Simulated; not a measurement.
# ScGa3: elastic constants

Aim: for ScGa3, tighten the relaxation for response calculations and get the elastic tensor.

Method: DFT PBE, scalar-relativistic, plane waves, PAW.

1 further run of the same task is left out (set aside as unsound or not needed).

**The experiment to reproduce.**

“Type-I superconductivity in ScGa3 and LuGa3 single crystals”, 2012, arxiv:1205.6836 reports, for a powder of ScGa3: lattice constant a 4.0919 Å.

The results are compared with them further down.

**1. The starting structure**

Symmetry: Pm-3m, No. 221, cubic system. Conventional cell: a = 4.120 Å, b = 4.120 Å, c = 4.120 Å, α = 90.00°, β = 90.00°, γ = 90.00°. Around Sc (site symmetry m-3m) lie 12 Ga at 2.91 Å. Around Ga (site symmetry 4/mmm) lie 4 Sc at 2.91 Å and 8 Ga at 2.91 Å.

Structure file:

```cif
data_structure
_symmetry_space_group_name_H-M 'Pm-3m'
_symmetry_Int_Tables_number 221
_cell_length_a 4.1204
_cell_length_b 4.1204
_cell_length_c 4.1204
_cell_angle_alpha 90.000
_cell_angle_beta 90.000
_cell_angle_gamma 90.000
_cell_volume 69.95
loop_
_atom_site_label
_atom_site_type_symbol
_atom_site_symmetry_multiplicity
_atom_site_Wyckoff_symbol
_atom_site_fract_x
_atom_site_fract_y
_atom_site_fract_z
_atom_site_occupancy
Sc1 Sc 1 a 0.00000 0.00000 0.00000 1
Ga1 Ga 3 c 0.00000 0.50000 0.50000 1
```

This cell was relaxed beforehand with the same method: volume 17.49 Å³/atom, gap on the mesh none (metal).

**2. A stricter relaxation, with the smearing for a metal**

Response functions are second derivatives at a minimum, so forces and stress are first brought close to zero on the mesh and occupations that the response runs use.

Input file input.yaml:

```yaml
crystal:
  lattice:
    - [4.1203929531, 0.0, 0.0]
    - [0.0, 4.1203929531, 0.0]
    - [0.0, 0.0, 4.1203929531]
  atoms:
    - { symbol: Sc, position: [0.0, 0.0, 0.0] }
    - { symbol: Ga, position: [0.0, 0.5, 0.5] }
    - { symbol: Ga, position: [0.5, 0.0, 0.5] }
    - { symbol: Ga, position: [0.5, 0.5, 0.0] }
basis:
  ecutwfc: 420
kpoints:
  mp_grid: { grid: [10, 10, 10] }
hamiltonian:
  xc: pbe
scf:
  occupations: { method: fermi_dirac, width: 0.15 }
output:
  forces: true
  stress: true
  eigenvalues: true
relax:
  adjacent_minimum: "off"
  f_tol: 0.001
  max_steps: 60
  cell: { stress_tol: 0.01 }
```

On the command line:

```bash
$ dft run input.yaml --threads 2 --pin off --max-ram 5120MiB --backend cpu --events-out ev --progress --plain --runs-dir out
```

The log of the run, cut to the lines that bear on the results:

```text
Warning: RAYON_NUM_THREADS=2 ignored (pool sized by the plan → 2); use --threads N
band count auto-derived: 31 (N_el = 50.0; filled up to band 25; 30 by the electrons, moments and atoms)
[...]
Pseudopotentials: kind: paw
Pseudopotential: Sc, paw, valence charge 11, recommended cutoff 420 eV (normal), Sc.paw
Pseudopotential: Ga, paw, valence charge 13, recommended cutoff 420 eV (normal), Ga.paw
Functional definition: PBE
[...]
Crystal: 4 atoms, lattice volume = 69.955 Å³
Basis set: ecut = 420 eV, 1357 PW (Γ), exchange–correlation on 60×60×60 points (8 copies of the dense FFT grid, shifted against one another)
Bands: 31, of which v1, the nominal top of the filled ones, is band 25 counted from 1 (24 counted from 0)
Symmetry: 48 space group operations
Space group: Pm-3m (ITA 221), of the structure as read, at distance tolerance 4.1e-5 Å
k-points: 56 of 1000
[...]
SCF iter   1: F=—  HF=-13486.911836 eV  |F-HF|=—  |Δ(HF+E_count)|=         —  Δρ=2.74e-3  dr2=1.45e-2  ethr=1.77e-3  ⟨swp⟩=5.6  Hψ=7062  notcnv=0
[...]
relax step   1: F+E_penalty+E_count = -13486.90842894 eV  Δ(F+E_penalty+E_count) = +0.000e0 eV  max|allowed force component| = 2.090e-29 eV/Å  Δτ_max = 0.0000 Å  P = +0.103 GPa  Ω = 69.955 Å³  (7 SCF iters, dr2 threshold 1.00e-7 eV, accepted)
[...]
SCF converged after 7 iterations
Free energy (F): -13486.908473 eV
[...]
E sigma→0 (E₀):  -13486.851307 eV
Entropy (-TS):   -0.114332 eV (-28.583 meV/atom)
Fermi energy:    11.623501 eV
[...]
--- Forces (eV/Å), atoms counted from 1 ---
  atom   1  Sc    -0.00000000     0.00000000    -0.00000000
  atom   2  Ga    -0.00000000    -0.00000000     0.00000000
  atom   3  Ga     0.00000000     0.00000000    -0.00000000
  atom   4  Ga    -0.00000000     0.00000000     0.00000000
[...]
--- Stress (GPa, compression-positive) ---
       -0.000537      -0.000000       0.000000
       -0.000000      -0.000537       0.000000
        0.000000       0.000000      -0.000537
  P = ⅓ Tr σ = -0.0005 GPa (-0.005 kbar)
--- Band table (eV; the first three rows and the last of 56) ---
[...]
--- Relaxed structure (3 steps of the walk, 3 accepted, 1 SCFs on fresh bases) ---
  F+E_penalty+E_count = -13486.90847283 eV   max|allowed force component| = 2.886e-29 eV/Å   (the final SCF, on the basis selected at the relaxed cell)
  cell:  # Å, volume = 70.0543 Å³
    - [4.122351014364734, -4.100124295668139e-35, -2.407412430484045e-35]
    - [-6.507536726152184e-35, 4.122351014364734, 1.6049416203226965e-35]
    - [-4.012354050806741e-35, 1.6049416203226965e-35, 4.122351014364734]
  atoms:
    - { symbol: Sc, position: [7.151192955451424e-37, -1.0650712913559788e-37, -5.325356456714379e-38] }
    - { symbol: Ga, position: [-5.3253564560634066e-37, 0.49999999999999994, 0.49999999999999994] }
    - { symbol: Ga, position: [0.49999999999999994, 1.5215304190567031e-38, 0.49999999999999994] }
    - { symbol: Ga, position: [0.49999999999999994, 0.49999999999999994, 7.607652081779873e-39] }
```

Run time: 12 s. Hardware: 2 threads of Arm Neoverse V2, shared host; peak memory 0.42 GiB.

The steps of the relaxation:

| step | energy from step 1 (eV/cell) | largest force component (eV/Å) | pressure (GPa) | volume (Å³) |
| --- | --- | --- | --- | --- |
| 1 | 0.0000 | 0.0000 | 0.10 | 69.95 |
| 2 | 0.0000 | 0.0000 | -0.06 | 70.11 |
| 3 | 0.0000 | 0.0000 | 0.00 | 70.05 |
| 4 | 0.0000 | 0.0000 | 0.00 | 70.05 |

Step 1 is the start. Step 4 repeats the geometry before it on a plane-wave basis chosen anew for that cell, so its energy need not be comparable with the rows above.

|  | before | after | change |
| --- | --- | --- | --- |
| a (Å) | 4.120 | 4.122 | 0.0 % |
| b (Å) | 4.120 | 4.122 | 0.0 % |
| c (Å) | 4.120 | 4.122 | 0.0 % |
| volume (Å³/atom) | 17.49 | 17.51 | +0.1 % |
| shortest distance (Å) | 2.914 | 2.915 | 0.0 % |
| space group (0.01 Å) | Pm-3m | Pm-3m | same |

The run keeps the 48 symmetry operations of the start, so it could not have lowered the symmetry.

**3. Strained cells: the elastic tensor**

Changes to input.yaml since step 2:

```diff
@@ -2,5 +2,5 @@
   lattice:
-    - [4.1203929531, 0.0, 0.0]
-    - [0.0, 4.1203929531, 0.0]
-    - [0.0, 0.0, 4.1203929531]
+    - [4.1223510144, 0.0, 0.0]
+    - [0.0, 4.1223510144, 0.0]
+    - [0.0, 0.0, 4.1223510144]
   atoms:
@@ -22,6 +22,5 @@
   eigenvalues: true
-relax:
-  adjacent_minimum: "off"
-  f_tol: 0.001
-  max_steps: 60
-  cell: { stress_tol: 0.01 }
+elastic:
+  mode: relaxed_ion
+  amplitude: 0.005
+  stencil: two_point
```

On the command line:

```bash
$ dft run input.yaml --threads 2 --pin off --max-ram 5120MiB --backend cpu --events-out ev --progress --plain --runs-dir out
```

The log of the run, cut to the lines that bear on the results:

```text
Warning: RAYON_NUM_THREADS=2 ignored (pool sized by the plan → 2); use --threads N
band count auto-derived: 32 (N_el = 50.0; filled up to band 25; 30 by the electrons, moments and atoms)
[...]
Pseudopotentials: kind: paw
Pseudopotential: Sc, paw, valence charge 11, recommended cutoff 420 eV (normal), Sc.paw
Pseudopotential: Ga, paw, valence charge 13, recommended cutoff 420 eV (normal), Ga.paw
Functional definition: PBE
[...]
Crystal: 4 atoms, lattice volume = 70.054 Å³
Basis set: ecut = 420 eV, 1357 PW (Γ), exchange–correlation on 60×60×60 points (8 copies of the dense FFT grid, shifted against one another)
Bands: 32, of which v1, the nominal top of the filled ones, is band 25 counted from 1 (24 counted from 0)
Symmetry: 48 space group operations
Space group: Pm-3m (ITA 221), of the structure as read, at distance tolerance 4.1e-5 Å
k-points: 56 of 1000
[...]
  moduli (Voigt/Reuss/Hill, GPa): K = 72.45/72.45/72.45   G = 37.44/37.14/37.29   E = 95.49   ν = 0.280
  mechanically stable: yes (min eigenvalue of sym C = 34.66 GPa)
  strain η (Voigt 11):  stress-route row diagonal C_11 = 127.95 GPa, energy-path curvature d²(F+E_count+ΔE)/dδ²/Ω₀ = 127.96 GPa
         δ    σ_11 (GPa)             F (eV)   n_scf  n_hpsi   n_pw
    -5.000e-3      -0.6517      -13486.9077600      12   96158   1390   relax 0 steps, max|allowed force component| 1.31e-28 eV/Å
     5.000e-3       0.6278      -13486.9077771       8   70480   1406   relax 0 steps, max|allowed force component| 7.04e-29 eV/Å
  strain η (Voigt 23):  stress-route row diagonal C_44 = 34.66 GPa, energy-path curvature d²(F+E_count+ΔE)/dδ²/Ω₀ = 34.70 GPa
         δ    σ_23 (GPa)             F (eV)   n_scf  n_hpsi   n_pw
    -5.000e-3      -0.1733      -13486.9082746       9  120001   1406   relax 0 steps, max|allowed force component| 1.18e-30 eV/Å
     5.000e-3       0.1733      -13486.9082746       8  100381   1406   relax 0 steps, max|allowed force component| 5.92e-31 eV/Å
```

Run time: 42 s. Hardware: 2 threads of Arm Neoverse V2, shared host; peak memory 0.62 GiB.

What follows for a polycrystal (Hill averages; density 6.024 g/cm³):

| quantity | value |
| --- | --- |
| bulk modulus B | 72.5 GPa |
| shear modulus G | 37.3 GPa |
| B/G | 1.94 |
| universal anisotropy index | 0.04 |
| sound speeds v_l, v_t | 4504, 2488 m/s |
| Debye temperature Θ | 318 K |

Young's modulus by Cartesian direction:

```tsv
direction	E (GPa)
(1, 0, 0)	105
(0, 1, 0)	105
(0, 0, 1)	105
(1, 1, 0)	93
(1, 0, 1)	93
(0, 1, 1)	93
(1, 1, 1)	90
```

**4. Results**

```
                    quantity            value
 C11, C12, C44 (relaxed-ion)  128, 45, 35 GPa
B, G, E (Hill) (relaxed-ion)   72, 37, 95 GPa
 Poisson ratio (relaxed-ion)             0.28
           Debye temperature            318 K
```

What this shows: It is stable against strain: the least eigenvalue of C is 35 GPa. By Pugh's rule of thumb B/G = 1.94 (over 1.75) points to a ductile solid; Young's modulus ranges from about 90 to 105 GPa with direction. In a metal such response values depend on mesh and smearing, which were not converged here. Against the measured lattice constant a of ScGa3, 4.0919 Å (powder; “Type-I superconductivity in ScGa3 and LuGa3 single crystals”, 2012, arxiv:1205.6836), the calculated 4.122 Å is off by +0.7 %. That is the cell relaxed with PBE. The calculation is for a static lattice.
